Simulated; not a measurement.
**Ge4I: one candidate of a structure search**

Aim: relax a trial structure of Ge4I and see where it ends.

Program: an electronic-structure code. Level of theory: DFT PBE, scalar-relativistic, plane waves, PAW. These are calculated values, not measurements.

## Step 1: The system as given

The structure is cubic, space group Im-3m (No. 229). The conventional cell has a = 6.304 Å, b = 6.304 Å, c = 6.304 Å, α = 90.00°, β = 90.00°, γ = 90.00°. Ge (site symmetry -3m) has 2 I at 2.73 Å as nearest neighbours. I (site symmetry m-3m) is surrounded by 8 Ge at 2.73 Å.

Structure file:

```
Ge I
1.0
    -3.15194    3.15194    3.15194
     3.15194   -3.15194    3.15194
     3.15194    3.15194   -3.15194
Ge I
4 1
Direct
  0.00000 0.00000 0.50000
  0.00000 0.50000 0.00000
  0.50000 0.00000 0.00000
  0.50000 0.50000 0.50000
  0.00000 0.00000 0.00000
```

The cell is invented: species swapped into a database cell of CrGa4 (Im-3m, No. 229), with I on the Cr sites and Ge on the Ga sites. The dimensions are guesses.

## Step 2: The guess as it stands, on a coarse mesh

input.yaml reads:

```yaml
crystal:
  lattice:
    - [-3.15193652, 3.15193652, 3.15193652]
    - [3.15193652, -3.15193652, 3.15193652]
    - [3.15193652, 3.15193652, -3.15193652]
  atoms:
    - { symbol: Ge, position: [0.0, 0.0, 0.5] }
    - { symbol: Ge, position: [0.0, 0.5, 0.0] }
    - { symbol: Ge, position: [0.5, 0.0, 0.0] }
    - { symbol: Ge, position: [0.5, 0.5, 0.5] }
    - { symbol: I, position: [0.0, 0.0, 0.0] }
basis:
  ecutwfc: 420
kpoints:
  mp_grid: { grid: [4, 4, 4] }
hamiltonian:
  xc: pbe
scf:
  occupations: { method: gaussian, width: 0.1 }
  lower_state_search: "off"
output:
  forces: true
  stress: true
  eigenvalues: true
```

Command:

```bash
$ dft run input.yaml --threads 1 --pin off --max-ram 2048MiB --backend cpu --events-out ev --progress --plain --runs-dir out
```

The log of the run, cut to the lines that bear on the results:

```text
[...]
SCF converged after 7 iterations
Free energy (F): -24687.730367 eV
[...]
E sigma→0 (E₀):  -24687.710636 eV
Entropy (-TS):   -0.039462 eV (-7.892 meV/atom)
Fermi energy:    8.705259 eV
[...]
--- Forces (eV/Å), atoms counted from 1 ---
  atom   1  Ge     0.00000000     0.00000000    -0.00000000
  atom   2  Ge     0.00000000    -0.00000000    -0.00000000
  atom   3  Ge     0.00000000    -0.00000000    -0.00000000
  atom   4  Ge    -0.00000000     0.00000000     0.00000000
  atom   5  I     -0.00000000     0.00000000     0.00000000
[...]
--- Stress (GPa, compression-positive) ---
        7.800420      -0.000000       0.000000
        0.000000       7.800420       0.000000
        0.000000       0.000000       7.800420
  P = ⅓ Tr σ = 7.8004 GPa (78.004 kbar)
--- Band table (eV; the first three rows and the last of 8) ---
[...]
```

Wall time 3 s (1 thread of Arm Neoverse V1, shared host); peak memory 0.38 GiB.

From the probe: pressure 7.8 GPa, largest force 0.00 eV/Å, gap on this mesh none (metal). A guess like this is first relaxed loosely on the coarse mesh.

## Step 3: A loose first relaxation

input.yaml, as its differences from that of step 2:

```diff
@@ -24 +24,6 @@
   eigenvalues: true
+relax:
+  adjacent_minimum: "off"
+  f_tol: 0.04
+  max_steps: 70
+  cell: { stress_tol: 0.4 }
```

Command:

```bash
$ dft run input.yaml --threads 1 --pin off --max-ram 2048MiB --backend cpu --events-out ev --progress --plain --runs-dir out
```

The log of the run:

```text
Warning: RAYON_NUM_THREADS=1 ignored (pool sized by the plan → 1); use --threads N
Engine: dft, aarch64-unknown-linux-gnu
Pseudopotentials: kind: paw
Pseudopotential: Ge, paw, valence charge 14, recommended cutoff 420 eV (normal), Ge.paw
Pseudopotential: I, paw, valence charge 17, recommended cutoff 420 eV (normal), I.paw
Functional definition: PBE
  parameter kappa = 0.804
  parameter beta = 0.06672455060314922
  exchange = pbe_x(kappa = kappa, mu = beta*pi^2/3)
  correlation = pbe_c(beta = beta)
Crystal: 5 atoms, lattice volume = 125.254 Å³
Basis set: ecut = 420 eV, 2491 PW (Γ), exchange–correlation on 80×80×80 points (8 copies of the dense FFT grid, shifted against one another)
Bands: 44, of which v1, the nominal top of the filled ones, is band 37 counted from 1 (36 counted from 0)
Symmetry: 48 space group operations
Space group: Im-3m (ITA 229), of the structure as read, at distance tolerance 5.0e-5 Å
k-points: 8 of 64
Non-local potential: Ge, projectors of the file, l = 0: 2, l = 1: 2, l = 2: 3, l = 3: 1
Non-local potential: I, projectors of the file, l = 0: 2, l = 1: 2, l = 2: 2, l = 3: 2
PAW form: soft (Blöchl's): semilocal exchange-correlation on the pseudo side does not see the compensation charge
PAW one-centre angular grid: Ge, 590 points (default); XC on 64 Gauss nodes
PAW one-centre angular grid: I, 590 points (default); XC on 64 Gauss nodes
Initial density: superposition of atomic densities (neutral atoms: chi_scale 0, normalization atom), corrected by the library's trained network
Initial wavefunctions: pseudopotential atomic-orbital guess
Functional: x = pbe(κ = 0.804, μ = 0.2195149727645171), c = pbe(β = 0.06672455060314922)
SCF iter   1: F=—  HF=-24687.737477 eV  |F-HF|=—  |Δ(HF+E_count)|=         —  Δρ=2.65e-3  dr2=1.87e-2  ethr=1.77e-3  ⟨swp⟩=7.1  Hψ=1413  notcnv=0
preconditioner: auto → LDOS  [metal: Δε(μ)=0.007 eV  Ē_g=20.443 eV  σ=0.100 eV  W_gap=0.04  n_scr=42 (ndim 8)  ℏωp=26.3 eV  f_vac=0.034  D(μ)=7.89/eV (n_scr^D=78)  β→1.0]
SCF iter   2: F=—  HF=-24687.730270 eV  |F-HF|=—  |Δ(HF+E_count)|=   7.21e-3  Δρ=1.04e-3  dr2=1.64e-3  ethr=2.56e-5  ⟨swp⟩=2.1  Hψ=673  notcnv=0
SCF iter   3: F=—  HF=-24687.730943 eV  |F-HF|=—  |Δ(HF+E_count)|=   6.73e-4  Δρ=7.58e-4  dr2=5.62e-4  ethr=2.25e-6  ⟨swp⟩=2.0  Hψ=592  notcnv=0
SCF iter   4: F=—  HF=-24687.730364 eV  |F-HF|=—  |Δ(HF+E_count)|=   5.79e-4  Δρ=2.10e-4  dr2=7.02e-5  ethr=7.70e-7  ⟨swp⟩=2.0  Hψ=592  notcnv=0
SCF iter   5: F=—  HF=-24687.730364 eV  |F-HF|=—  |Δ(HF+E_count)|=   7.46e-8  Δρ=4.07e-5  dr2=2.60e-6  ethr=9.62e-8  ⟨swp⟩=2.0  Hψ=592  notcnv=0
SCF iter   6: F=—  HF=-24687.730366 eV  |F-HF|=—  |Δ(HF+E_count)|=   2.52e-6  Δρ=1.37e-5  dr2=2.63e-7  ethr=3.56e-9  ⟨swp⟩=2.0  Hψ=632  notcnv=0
SCF iter   7: F=-24687.730367 eV  HF=-24687.730367 eV  |F-HF|=1.52e-8  |Δ(HF+E_count)|=   1.36e-7  Δρ=3.98e-6  dr2=2.84e-8  ethr=1.37e-10  ⟨swp⟩=10.0  Hψ=1662  notcnv=0
SCF 1 converged in 7 iterations: F = -24687.730367 eV  dr2 = 2.84e-8
relax step   1: F+E_penalty+E_count = -24687.73036657 eV  Δ(F+E_penalty+E_count) = +0.000e0 eV  max|allowed force component| = 6.500e-29 eV/Å  Δτ_max = 0.0000 Å  P = +7.800 GPa  Ω = 125.254 Å³  (7 SCF iters, dr2 threshold 1.00e-7 eV, accepted)
Crystal: 5 atoms, lattice volume = 144.480 Å³
Basis set: ecut = 420 eV, 2899 PW (Γ), exchange–correlation on 80×80×80 points (8 copies of the dense FFT grid, shifted against one another)
Initial density: handed on by an earlier stage of this run
Initial wavefunctions: those handed on with the density
iter 1 solved again at ethr=1.65e-4 eV; its pass at ethr=3.10e-3 eV (dr2=1.21e-1 eV) is discarded
SCF iter   1: F=—  HF=-24688.186748 eV  |F-HF|=—  |Δ(HF+E_count)|=         —  Δρ=5.37e-3  dr2=1.22e-1  ethr=1.65e-4  ⟨swp⟩=1.1  Hψ=1988  notcnv=0
preconditioner: auto → LDOS  [metal: Δε(μ)=0.040 eV  Ē_g=20.027 eV  σ=0.100 eV  W_gap=0.22  n_scr=42 (ndim 8)  ℏωp=24.5 eV  f_vac=0.064  D(μ)=7.32/eV (n_scr^D=78)  β→1.0]
SCF iter   2: F=—  HF=-24688.153467 eV  |F-HF|=—  |Δ(HF+E_count)|=   3.33e-2  Δρ=1.73e-3  dr2=6.96e-3  ethr=1.65e-4  ⟨swp⟩=2.0  Hψ=501  notcnv=0
SCF iter   3: F=—  HF=-24688.154048 eV  |F-HF|=—  |Δ(HF+E_count)|=   5.81e-4  Δρ=1.27e-3  dr2=2.36e-3  ethr=9.53e-6  ⟨swp⟩=2.0  Hψ=674  notcnv=0
SCF iter   4: F=—  HF=-24688.152204 eV  |F-HF|=—  |Δ(HF+E_count)|=   1.84e-3  Δρ=3.39e-4  dr2=1.43e-4  ethr=3.23e-6  ⟨swp⟩=2.0  Hψ=637  notcnv=0
SCF iter   5: F=—  HF=-24688.152273 eV  |F-HF|=—  |Δ(HF+E_count)|=   6.88e-5  Δρ=1.06e-4  dr2=2.77e-5  ethr=1.96e-7  ⟨swp⟩=2.0  Hψ=627  notcnv=0
SCF iter   6: F=—  HF=-24688.152280 eV  |F-HF|=—  |Δ(HF+E_count)|=   6.98e-6  Δρ=2.94e-5  dr2=1.82e-6  ethr=3.80e-8  ⟨swp⟩=2.0  Hψ=637  notcnv=0
SCF iter   7: F=-24688.152281 eV  HF=-24688.152281 eV  |F-HF|=1.32e-8  |Δ(HF+E_count)|=   1.09e-6  Δρ=6.25e-6  dr2=9.69e-8  ethr=6.85e-10  ⟨swp⟩=7.9  Hψ=1591  notcnv=0
SCF 2 converged in 7 iterations: F = -24688.152281 eV  dr2 = 9.69e-8
relax step   2: F+E_penalty+E_count = -24688.15228084 eV  Δ(F+E_penalty+E_count) = -4.219e-1 eV  max|allowed force component| = 2.346e-29 eV/Å  Δτ_max = 0.0000 Å  P = +0.196 GPa  Ω = 144.480 Å³  energy of the carried Pulay correction = -2.853e-3 eV  (7 SCF iters, dr2 threshold 5.00e-7 eV, accepted)
Initial wavefunctions: pseudopotential atomic-orbital guess (no wavefunctions were taken with the density)
iter 1 solved again at ethr=9.73e-7 eV; its pass at ethr=3.10e-3 eV (dr2=7.10e-4 eV) is discarded
SCF iter   1: F=—  HF=-24688.013343 eV  |F-HF|=—  |Δ(HF+E_count)|=         —  Δρ=2.48e-3  dr2=7.55e-4  ethr=9.73e-7  ⟨swp⟩=3.2  Hψ=2333  notcnv=0
preconditioner: auto → LDOS  [metal: Δε(μ)=0.044 eV  Ē_g=20.110 eV  σ=0.100 eV  W_gap=0.24  n_scr=42 (ndim 8)  ℏωp=24.5 eV  f_vac=0.053  D(μ)=7.65/eV (n_scr^D=78)  β→1.0]
SCF iter   2: F=—  HF=-24688.156313 eV  |F-HF|=—  |Δ(HF+E_count)|=   1.43e-1  Δρ=2.70e-4  dr2=3.04e-4  ethr=9.73e-7  ⟨swp⟩=2.8  Hψ=476  notcnv=0
SCF iter   3: F=—  HF=-24688.155897 eV  |F-HF|=—  |Δ(HF+E_count)|=   4.17e-4  Δρ=1.76e-4  dr2=7.25e-5  ethr=4.17e-7  ⟨swp⟩=2.4  Hψ=519  notcnv=0
SCF iter   4: F=—  HF=-24688.156273 eV  |F-HF|=—  |Δ(HF+E_count)|=   3.76e-4  Δρ=8.54e-5  dr2=2.34e-5  ethr=9.93e-8  ⟨swp⟩=2.8  Hψ=613  notcnv=0
SCF iter   5: F=—  HF=-24688.156285 eV  |F-HF|=—  |Δ(HF+E_count)|=   1.20e-5  Δρ=3.49e-5  dr2=2.49e-6  ethr=3.21e-8  ⟨swp⟩=2.0  Hψ=605  notcnv=0
SCF iter   6: F=—  HF=-24688.156294 eV  |F-HF|=—  |Δ(HF+E_count)|=   8.71e-6  Δρ=6.58e-6  dr2=1.11e-7  ethr=3.40e-9  ⟨swp⟩=2.0  Hψ=605  notcnv=0
SCF iter   7: F=—  HF=-24688.156294 eV  |F-HF|=—  |Δ(HF+E_count)|=   5.30e-8  Δρ=1.53e-6  dr2=6.87e-9  ethr=1.52e-10  ⟨swp⟩=2.8  Hψ=630  notcnv=0
SCF iter   8: F=-24688.156294 eV  HF=-24688.156294 eV  |F-HF|=5.09e-11  |Δ(HF+E_count)|=   1.83e-9  Δρ=4.57e-7  dr2=6.32e-10  ethr=4.38e-12  ⟨swp⟩=5.8  Hψ=1307  notcnv=0
SCF 3 converged in 8 iterations: F = -24688.156294 eV  dr2 = 6.32e-10
relax step   3: F+E_penalty+E_count = -24688.15629373 eV  Δ(F+E_penalty+E_count) = -4.013e-3 eV  max|allowed force component| = 2.640e-29 eV/Å  Δτ_max = 0.0000 Å  P = +0.242 GPa  Ω = 144.480 Å³  stress off target by 2.42e-1 GPa  SCF on the basis re-selected at this cell (its energy is not comparable with the rows above)  (8 SCF iters)
basis re-selected at this cell: Δ(F+E_penalty+E_count) = -4.013e-3 eV, ΔP = +0.046 GPa vs the last step (what re-selecting the basis moved, of the pressure what is left beyond the Pulay correction that the steps carried, after the strain that the cell walked since its last selection, with what the two solves' SCF thresholds leave and, on support functions, any second-order correction that the steps lacked; it is no measure of the basis error at this ecutwfc). This SCF's stress stands 2.42e-1 GPa from its target on what of the cell is left free (relax.cell.stress_tol is 4.00e-1 GPa) and its largest allowed force component is 2.64e-29 eV/Å (relax.f_tol is 4.00e-2 eV/Å): within both
SCF converged after 8 iterations
Free energy (F): -24688.156294 eV
Harris-Foulkes:  -24688.156294 eV  (|F-HF|=5.09e-11)
Internal energy: -24688.118142 eV  (E = F + TS)
E sigma→0 (E₀):  -24688.137218 eV
Entropy (-TS):   -0.038152 eV (-7.630 meV/atom)
Fermi energy:    6.994313 eV
--- Per-component energies (eV) ---
  E_band       = -1077.550542
  E_kinetic    = 623.959187
  E_local      = -12250.796881  (includes V_loc(G=0)·N_el)
  E_nonlocal   = 1563.277836
  E_hartree    = 5497.891735
  E_xc         = -426.369459
  E_vxc        = -380.843594  (∫ρ·V_xc dr)
  E_paw        = -12874.288400  (= ΣΔE_a)
  E_vpaw       = -1628.930405  (= ΣTr[D̂ρ^β])
  E_aug_tail   = 0.001133  (compensation charges beyond the density's cutoff)
  E_ewald      = -6821.793294
  E_smearing   = -0.038152  (= −TS)
  E_closure    = -0.000000  (closes the sum)
  Σ components = -24688.156294   (vs F -24688.156294, Δ=0.00e0)
--- Forces (eV/Å), atoms counted from 1 ---
  atom   1  Ge     0.00000000     0.00000000    -0.00000000
  atom   2  Ge     0.00000000    -0.00000000     0.00000000
  atom   3  Ge     0.00000000    -0.00000000    -0.00000000
  atom   4  Ge     0.00000000     0.00000000     0.00000000
  atom   5  I     -0.00000000     0.00000000     0.00000000
  max |Σ_I F_I| component: 4.65e-29 eV/Å
--- Stress (GPa, compression-positive) ---
        0.242013       0.000000       0.000000
        0.000000       0.242013      -0.000000
        0.000000       0.000000       0.242013
  P = ⅓ Tr σ = 0.2420 GPa (2.420 kbar)
--- Band table (eV; the first three rows and the last of 8) ---
  k-point 0: bands = ["-40.0381", "-40.0381", "-40.0381", "-40.0339", "-40.0339", "-17.8116", "-17.7812", "-17.7812", "-17.7812", "-17.7785", "-17.7785", "-17.7589", "-17.7589", "-17.7589", "-17.7394", "-17.7394", "-17.7394", "-17.7095", "-17.7095", "-17.6916", "-17.6916", "-17.6916", "-17.6824", "-17.6824", "-17.6824", "-8.3357", "-1.2552", "0.0682", "0.0682", "0.0682", "0.5491", "0.5491", "0.5491", "5.4085", "5.4085", "5.4085", "9.0297", "9.0297", "9.0297", "9.8088", "9.8088", "11.2179", "12.3580", "12.3580"]
  k-point 1: bands = ["-40.0381", "-40.0381", "-40.0381", "-40.0338", "-40.0338", "-17.8061", "-17.7846", "-17.7820", "-17.7809", "-17.7756", "-17.7723", "-17.7617", "-17.7565", "-17.7564", "-17.7445", "-17.7412", "-17.7409", "-17.7067", "-17.7062", "-17.6940", "-17.6912", "-17.6912", "-17.6873", "-17.6842", "-17.6840", "-8.2662", "-2.0172", "-0.9084", "-0.5503", "-0.0857", "0.5911", "2.2173", "2.6041", "5.4486", "5.5098", "6.2852", "7.7282", "7.8511", "8.7728", "9.9091", "9.9453", "10.7916", "11.1742", "11.1974"]
  k-point 2: bands = ["-40.0381", "-40.0381", "-40.0380", "-40.0338", "-40.0338", "-17.7961", "-17.7926", "-17.7828", "-17.7807", "-17.7689", "-17.7683", "-17.7579", "-17.7576", "-17.7532", "-17.7532", "-17.7438", "-17.7431", "-17.7004", "-17.7000", "-17.6976", "-17.6975", "-17.6905", "-17.6904", "-17.6865", "-17.6860", "-8.1918", "-2.5832", "-1.3067", "-0.6472", "-0.2220", "0.6326", "3.8153", "4.8048", "5.3616", "5.8778", "6.7321", "6.9357", "6.9402", "7.4176", "8.3451", "8.6163", "10.3285", "11.0358", "11.8665"]
  k-point 7: bands = ["-40.0380", "-40.0380", "-40.0380", "-40.0338", "-40.0338", "-17.7931", "-17.7931", "-17.7931", "-17.7746", "-17.7746", "-17.7746", "-17.7732", "-17.7530", "-17.7530", "-17.7530", "-17.7343", "-17.7343", "-17.7002", "-17.7002", "-17.7002", "-17.6954", "-17.6954", "-17.6954", "-17.6776", "-17.6776", "-8.0775", "-2.3332", "-2.3332", "-2.3332", "1.7632", "3.6772", "3.6772", "4.7978", "4.7978", "4.7978", "5.9195", "5.9195", "5.9195", "7.0052", "10.5495", "10.5495", "10.5495", "11.6034", "11.6034"]
--- Relaxed structure (2 steps of the walk, 2 accepted, 1 SCFs on fresh bases) ---
  F+E_penalty+E_count = -24688.15629373 eV   max|allowed force component| = 2.640e-29 eV/Å   (the final SCF, on the basis selected at the relaxed cell)
  cell:  # Å, volume = 144.4802 Å³
    - [-3.30559342535, 3.30559342535, 3.30559342535]
    - [3.30559342535, -3.30559342535, 3.30559342535]
    - [3.30559342535, 3.30559342535, -3.30559342535]
  atoms:
    - { symbol: Ge, position: [0.0, 0.0, 0.5] }
    - { symbol: Ge, position: [0.0, 0.5, 0.0] }
    - { symbol: Ge, position: [0.5, 0.0, 0.0] }
    - { symbol: Ge, position: [0.5, 0.5, 0.5] }
    - { symbol: I, position: [-4.114273307828987e-34, 1.2913115233483062e-33, 1.3035321371339368e-33] }
```

Wall time 11 s (1 thread of Arm Neoverse V1, shared host); peak memory 0.4 GiB.

Step by step:

```csv
step,E - E(step 1) (eV/cell),largest force component (eV/Å),pressure (GPa),volume (Å³)
1,0.0000,0.0000,7.80,125.25
2,-0.4219,0.0000,0.20,144.48
3,-0.4259,0.0000,0.24,144.48
```

Step 1 is the start. Step 3 repeats the geometry before it on a plane-wave basis chosen anew for that cell, so its energy need not be comparable with the rows above.

Lengths and angles in the start's conventional setting:

|  | before | after | change |
| --- | --- | --- | --- |
| a (Å) | 6.304 | 6.611 | +4.9 % |
| b (Å) | 6.304 | 6.611 | +4.9 % |
| c (Å) | 6.304 | 6.611 | +4.9 % |
| volume (Å³/atom) | 25.05 | 28.90 | +15.3 % |
| shortest distance (Å) | 2.730 | 2.863 | +4.9 % |
| space group (0.01 Å) | Im-3m | Im-3m | same |

The run keeps the 48 symmetry operations of the start, so it could not have lowered the symmetry.

(Part 1 of 2 ends here.)
